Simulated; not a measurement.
**TiO2: magnetic states**

The task, for TiO2: make a base run at the listed cell, then find which magnetic order is lowest, then follow the energy without spin against volume.

Program: an electronic-structure code. Level of theory: DFT PBE+U, scalar-relativistic, plane waves, PAW. These are calculated values, not measurements.

## (1) The system as given

It takes space group C2/c (No. 15, monoclinic). The conventional cell has a = 5.412 Å, b = 5.413 Å, c = 5.472 Å, α = 90.00°, β = 118.77°, γ = 90.00°. Ti (site symmetry 2) has 6 O at 1.93 to 2.00 Å as nearest neighbours. O (site symmetry 1) is surrounded by 3 Ti at 1.93 to 2.00 Å.

Cell or atoms stand a little off a more symmetric structure (I4_1/amd at a tolerance of 0.3 Å), so results at this geometry aren't those of that ideal crystal.

Coordinates:

```
Ti O
1.0
     2.70603   -2.70666    0.00000
     2.70603    2.70666    0.00000
    -2.63353    0.00000    4.79664
Ti O
2 4
Direct
  0.13411 0.86589 0.25000
  0.86589 0.13411 0.75000
  0.33122 0.08876 0.66715
  0.66878 0.91124 0.33285
  0.91124 0.66878 0.83285
  0.08876 0.33122 0.16715
```

The structure comes from the Materials Project (structure only); it is used as listed.

## (2) Quick check of gap, pressure and forces

input.yaml

```yaml
crystal:
  lattice:
    - [2.706034, -2.706655, 0.0]
    - [2.706034, 2.706655, 0.0]
    - [-2.633531, 0.0, 4.796637]
  atoms:
    - { symbol: Ti, position: [0.13411, 0.86589, 0.25], spin: 1.0 }
    - { symbol: Ti, position: [0.86589, 0.13411, 0.75], spin: 1.0 }
    - { symbol: O, position: [0.331221, 0.088755, 0.667149] }
    - { symbol: O, position: [0.668779, 0.911245, 0.332851] }
    - { symbol: O, position: [0.911245, 0.668779, 0.832851] }
    - { symbol: O, position: [0.088755, 0.331221, 0.167149] }
basis:
  ecutwfc: 420
kpoints:
  mp_grid: { grid: [6, 6, 4] }
hamiltonian:
  xc: pbe
  hubbard: { sites: [{ species: Ti, l: d, u_eff: 4.0 }] }
scf:
  occupations: { method: gaussian, width: 0.1 }
output:
  forces: true
  stress: true
  eigenvalues: true
  populations: true
magnetization:
  spin_polarized: true
```

The run is started by

```bash
> dft run input.yaml --threads 1 --pin off --max-ram 2560MiB --backend cpu --events-out ev --progress --plain --runs-dir out
```

The program printed, cut to the lines that bear on the results:

```text
[...]
WARN: the starting moments were not kept: the SCF closed with an absolute magnetisation of 8.9e-7 μB, where they sum to 2 μB in size (2 sites). That is at most 0.1 of that sum. Measured as dr2_m measures the in/out step, that magnetisation stands 7.5e-14 eV from none, at or under the [...]
SCF converged after 15 iterations
Magnetization: 0.0000 μB (24.0000 up, 24.0000 down)
Absolute magnetization: 0.0000 μB (∫|ρ↑−ρ↓|, with the PAW one-centre terms)
Spin contamination: 0.0000 ħ² per cell (⟨S²⟩ above its minimum at these occupations)
[...]
  atom   2  Ti     0.00000000    -0.13988421     0.00000000
  atom   3  O     -0.02883681    -0.00339678    -0.16596523
  atom   4  O      0.02883681     0.00339678     0.16596523
  atom   5  O      0.02883681    -0.00339678     0.16596523
  atom   6  O     -0.02883681     0.00339678    -0.16596523
[...]
--- Stress (GPa, compression-positive) ---
        1.455827       0.000000       0.062276
        0.000000       1.389765       0.000000
        0.062276       0.000000       1.421921
  P = ⅓ Tr σ = 1.4225 GPa (14.225 kbar)
--- Band table (eV; the first three rows and the last of 94) ---
[...]
Occupation matrices written to <dir>
--- Löwdin populations: 6 sites ---
  site symbol       q [e]    m [muB]
     0     Ti     10.4782     0.0000
     1     Ti     10.4782     0.0000
     2      O      6.7139    -0.0000
     3      O      6.7139    -0.0000
     4      O      6.7139    -0.0000
     5      O      6.7139    -0.0000
  spilling = 0.003918 (of n_electrons = 48.000000)
```

Run time: 25 s. Hardware: 1 thread of Intel Xeon Platinum 8259CL at 2.50GHz (Skylake/Cascade Lake), shared host; peak memory 0.57 GiB.

Site by site:

```
atom  Löwdin electrons
 Ti1             10.48
 Ti2             10.48
  O3              6.71
  O4              6.71
  O5              6.71
  O6              6.71
```

The Löwdin counts miss 0.19 of the 48 electrons, which the atomic orbitals do not span, so they are no charges.

From the probe: pressure 1.4 GPa, largest force 0.17 eV/Å, gap on this mesh 2.57 eV. By this gap the next run takes a mesh of 6×6×6 and a smearing of 0.02 eV.

## (3) The base run

input.yaml

```yaml
crystal:
  lattice:
    - [2.706034, -2.706655, 0.0]
    - [2.706034, 2.706655, 0.0]
    - [-2.633531, 0.0, 4.796637]
  atoms:
    - { symbol: Ti, position: [0.13411, 0.86589, 0.25] }
    - { symbol: Ti, position: [0.86589, 0.13411, 0.75] }
    - { symbol: O, position: [0.331221, 0.088755, 0.667149] }
    - { symbol: O, position: [0.668779, 0.911245, 0.332851] }
    - { symbol: O, position: [0.911245, 0.668779, 0.832851] }
    - { symbol: O, position: [0.088755, 0.331221, 0.167149] }
basis:
  ecutwfc: 420
kpoints:
  mp_grid: { grid: [6, 6, 6] }
hamiltonian:
  xc: pbe
  hubbard: { sites: [{ species: Ti, l: d, u_eff: 4.0 }] }
scf:
  occupations: { method: gaussian, width: 0.02 }
output:
  forces: true
  stress: true
  eigenvalues: true
  populations: true
```

The run is started by

```bash
> dft run input.yaml --threads 1 --pin off --max-ram 2560MiB --backend cpu --events-out ev --progress --plain --runs-dir out
```

The program printed, cut to the lines that bear on the results:

```text
Warning: RAYON_NUM_THREADS=1 ignored (pool sized by the plan → 1); use --threads N
Ti: projections on atomic orbitals take those of the free atom [Ne] 3s2 3p6 3d2 4s2, of charge +0.00 (hamiltonian.pseudopotentials.projection_atoms); the dataset's partial waves leave at most 4.1e-7 of an orbital's norm unspanned inside its sphere
[...]
        1.455711       0.000000       0.062459
        0.000000       1.389581       0.000000
        0.062459       0.000000       1.421104
  P = ⅓ Tr σ = 1.4221 GPa (14.221 kbar)
--- Band table (eV; the first three rows and the last of 68) ---
[...]
Occupation matrices written to <dir>
--- Löwdin populations: 6 sites ---
  site symbol       q [e]
     0     Ti     10.4782
     1     Ti     10.4782
     2      O      6.7139
     3      O      6.7139
     4      O      6.7139
     5      O      6.7139
  spilling = 0.003918 (of n_electrons = 48.000000)
```

Wall time 15 s (1 thread of Intel Xeon Platinum 8259CL at 2.50GHz (Skylake/Cascade Lake), shared host); peak memory 0.54 GiB.

By site:

```
atom  Löwdin electrons
 Ti1             10.48
 Ti2             10.48
  O3              6.71
  O4              6.71
  O5              6.71
  O6              6.71
```

The Löwdin counts miss 0.19 of the 48 electrons, which the atomic orbitals do not span, so they are no charges.

Read-out: -1211.8051 eV/atom at zero smearing, pressure 1.42 GPa, largest force 0.168 eV/Å and a gap of 2.57 eV on the mesh.

## (4) Start: large parallel starting moments

input.yaml: that of step 3 with these lines changed.

```diff
@@ -6,4 +6,4 @@
   atoms:
-    - { symbol: Ti, position: [0.13411, 0.86589, 0.25] }
-    - { symbol: Ti, position: [0.86589, 0.13411, 0.75] }
+    - { symbol: Ti, position: [0.13411, 0.86589, 0.25], spin: 2.5 }
+    - { symbol: Ti, position: [0.86589, 0.13411, 0.75], spin: 2.5 }
     - { symbol: O, position: [0.331221, 0.088755, 0.667149] }
@@ -26 +26,3 @@
   populations: true
+magnetization:
+  spin_polarized: true
```

The run is started by

```bash
> dft run input.yaml --threads 1 --pin off --max-ram 2560MiB --backend cpu --events-out ev --progress --plain --runs-dir out
```

The program printed, cut to the lines that bear on the results:

```text
Warning: where an SCF of this run starts from atoms to list the orders of its open shells, Ti (sites 0, 1, from 0) starts with 2.00 μB on its 3d shell, in the place of the 2.50 μB that the deck gives it: its open shells can hold no more by Hund's first rule. To start from spheres of the [...]
Warning: RAYON_NUM_THREADS=1 ignored (pool sized by the plan → 1); use --threads N
Ti: projections on atomic orbitals take those of the free atom [Ne] 3s2 3p6 3d2 4s2, of charge +0.00 (hamiltonian.pseudopotentials.projection_atoms); the dataset's partial waves leave at most 4.1e-7 of an orbital's norm unspanned inside its sphere
[...]
WARN: the starting moments were not kept: the SCF closed with an absolute magnetisation of 6.5e-6 μB, where they sum to 5 μB in size (2 sites). That is at most 0.1 of that sum. Measured as dr2_m measures the in/out step, that magnetisation stands 7.8e-12 eV from none, at or under the [...]
  atom   4  O      0.02883790     0.00338899     0.16596570
  atom   5  O      0.02883790    -0.00338899     0.16596570
  atom   6  O     -0.02883790     0.00338899    -0.16596570
[...]
--- Stress (GPa, compression-positive) ---
        1.455546       0.000000       0.062437
        0.000000       1.389419       0.000000
        0.062437       0.000000       1.421151
  P = ⅓ Tr σ = 1.4220 GPa (14.220 kbar)
--- Band table (eV; the first three rows and the last of 136) ---
[...]
Occupation matrices written to <dir>
--- Löwdin populations: 6 sites ---
  site symbol       q [e]    m [muB]
     0     Ti     10.4782    -0.0000
     1     Ti     10.4782    -0.0000
     2      O      6.7139     0.0000
     3      O      6.7139     0.0000
     4      O      6.7139     0.0000
     5      O      6.7139     0.0000
  spilling = 0.003918 (of n_electrons = 48.000000)
```

Wall time 65 s (1 thread of Intel Xeon Platinum 8259CL at 2.50GHz (Skylake/Cascade Lake), shared host); peak memory 0.77 GiB.

Read-out: -1211.8051 eV/atom at zero smearing, pressure 1.42 GPa, largest force 0.168 eV/Å and a gap of 2.57 eV on the mesh. The moments have vanished. The log warns that the starting moments were lost.

## (5) Magnetic start: antiferromagnetic in the cell, signs +-

input.yaml: that of step 4 with these lines changed.

```diff
@@ -6,4 +6,4 @@
   atoms:
-    - { symbol: Ti, position: [0.13411, 0.86589, 0.25], spin: 2.5 }
-    - { symbol: Ti, position: [0.86589, 0.13411, 0.75], spin: 2.5 }
+    - { symbol: Ti, position: [0.13411, 0.86589, 0.25], spin: 1.0 }
+    - { symbol: Ti, position: [0.86589, 0.13411, 0.75], spin: -1.0 }
     - { symbol: O, position: [0.331221, 0.088755, 0.667149] }
```

The run is started by

```bash
> dft run input.yaml --threads 1 --pin off --max-ram 2560MiB --backend cpu --events-out ev --progress --plain --runs-dir out
```

The program printed, cut to the lines that bear on the results:

```text
Warning: RAYON_NUM_THREADS=1 ignored (pool sized by the plan → 1); use --threads N
Ti: projections on atomic orbitals take those of the free atom [Ne] 3s2 3p6 3d2 4s2, of charge +0.00 (hamiltonian.pseudopotentials.projection_atoms); the dataset's partial waves leave at most 4.1e-7 of an orbital's norm unspanned inside its sphere
O: projections on atomic orbitals take those of the free atom [He] 2s2 2p4, of charge +0.00 (hamiltonian.pseudopotentials.projection_atoms); the dataset's partial waves leave at most 1.9e-8 of an orbital's norm unspanned inside its sphere
[...]
Pseudopotentials: kind: paw
[...]
WARN: the starting moments were not kept: the SCF closed with an absolute magnetisation of 6.3e-6 μB, where they sum to 2 μB in size (2 sites). That is at most 0.1 of that sum. Measured as dr2_m measures the in/out step, that magnetisation stands 9.2e-12 eV from none, at or under the [...]
  atom   6  O     -0.02883559     0.00339131    -0.16596501
[...]
--- Stress (GPa, compression-positive) ---
        1.455513       0.000000       0.062428
        0.000000       1.389387       0.000000
        0.062428       0.000000       1.421113
  P = ⅓ Tr σ = 1.4220 GPa (14.220 kbar)
--- Band table (eV; the first three rows and the last of 136) ---
[...]
Occupation matrices written to <dir>
--- Löwdin populations: 6 sites ---
  site symbol       q [e]    m [muB]
     0     Ti     10.4782    -0.0000
     1     Ti     10.4782     0.0000
     2      O      6.7139    -0.0000
     3      O      6.7139     0.0000
     4      O      6.7139    -0.0000
     5      O      6.7139     0.0000
  spilling = 0.003918 (of n_electrons = 48.000000)
```

Wall time 2.2 min (1 thread of Intel Xeon Platinum 8259CL at 2.50GHz (Skylake/Cascade Lake), shared host); peak memory 0.68 GiB.

This run gives -1211.8051 eV/atom at zero smearing, pressure 1.42 GPa, largest force 0.168 eV/Å and a gap of 2.57 eV on the mesh. The moments have vanished. The log warns that the starting moments were lost.

## (6) Which state is lowest

All runs keep the base geometry. Signs run over the atoms with starting moments. Energies are extrapolated to zero smearing. Site moments are spin moments in atom-centred spheres that scale with the neighbour distance.

| start | ends | energy above the lowest (meV/atom) | site moments (μB) | gap on the mesh (eV) | pressure (GPa) | CPU time |
| --- | --- | --- | --- | --- | --- | --- |
| no spin | non-magnetic (imposed) | 0.00 | none | 2.57 | 1.4 | 15 s |
| large parallel starting moments | non-magnetic | 0.00 | none over 0.05 | 2.57 | 1.4 | 65 s |
| antiferromagnetic in the cell, signs +- | non-magnetic | 0.00 | none over 0.05 | 2.57 | 1.4 | 2.2 min |

## (7) V/V0 = 1.06, start: no spin polarisation

input.yaml

```yaml
crystal:
  lattice:
    - [2.7591069643, -2.7597401439, 0.0]
    - [2.7591069643, 2.7597401439, 0.0]
    - [-2.6851819758, 0.0, 4.8907125897]
  atoms:
    - { symbol: Ti, position: [0.13411, 0.86589, 0.25] }
    - { symbol: Ti, position: [0.86589, 0.13411, 0.75] }
    - { symbol: O, position: [0.331221, 0.088755, 0.667149] }
    - { symbol: O, position: [0.668779, 0.911245, 0.332851] }
    - { symbol: O, position: [0.911245, 0.668779, 0.832851] }
    - { symbol: O, position: [0.088755, 0.331221, 0.167149] }
basis:
  ecutwfc: 420
kpoints:
  mp_grid: { grid: [6, 6, 6] }
hamiltonian:
  xc: pbe
  hubbard: { sites: [{ species: Ti, l: d, u_eff: 4.0 }] }
scf:
  occupations: { method: gaussian, width: 0.02 }
output:
  forces: true
  stress: true
  eigenvalues: true
```

The run is started by

```bash
> dft run input.yaml --threads 1 --pin off --max-ram 2560MiB --backend cpu --events-out ev --progress --plain --runs-dir out
```

The program printed, cut to the lines that bear on the results:

```text
Warning: RAYON_NUM_THREADS=1 ignored (pool sized by the plan → 1); use --threads N
Ti: projections on atomic orbitals take those of the free atom [Ne] 3s2 3p6 3d2 4s2, of charge +0.00 (hamiltonian.pseudopotentials.projection_atoms); the dataset's partial waves leave at most 4.1e-7 of an orbital's norm unspanned inside its sphere
[...]
  atom   3  O      0.01641904    -0.06089597    -0.46397241
  atom   4  O     -0.01641904     0.06089597     0.46397241
  atom   5  O     -0.01641904    -0.06089597     0.46397241
  atom   6  O      0.01641904     0.06089597    -0.46397241
[...]
--- Stress (GPa, compression-positive) ---
       -9.124722       0.000000      -0.373728
        0.000000      -9.165591      -0.000000
       -0.373729      -0.000000      -9.595218
  P = ⅓ Tr σ = -9.2952 GPa (-92.952 kbar)
--- Band table (eV; the first three rows and the last of 68) ---
[...]
Occupation matrices written to <dir>
```

It took 16 s on 1 thread of Intel Xeon Platinum 8259CL at 2.50GHz (Skylake/Cascade Lake), shared host; peak memory 0.56 GiB.

This run gives -1211.7866 eV/atom at zero smearing, pressure -9.30 GPa, largest force 0.468 eV/Å and a gap of 2.40 eV on the mesh.

[end of part 1 of 3]
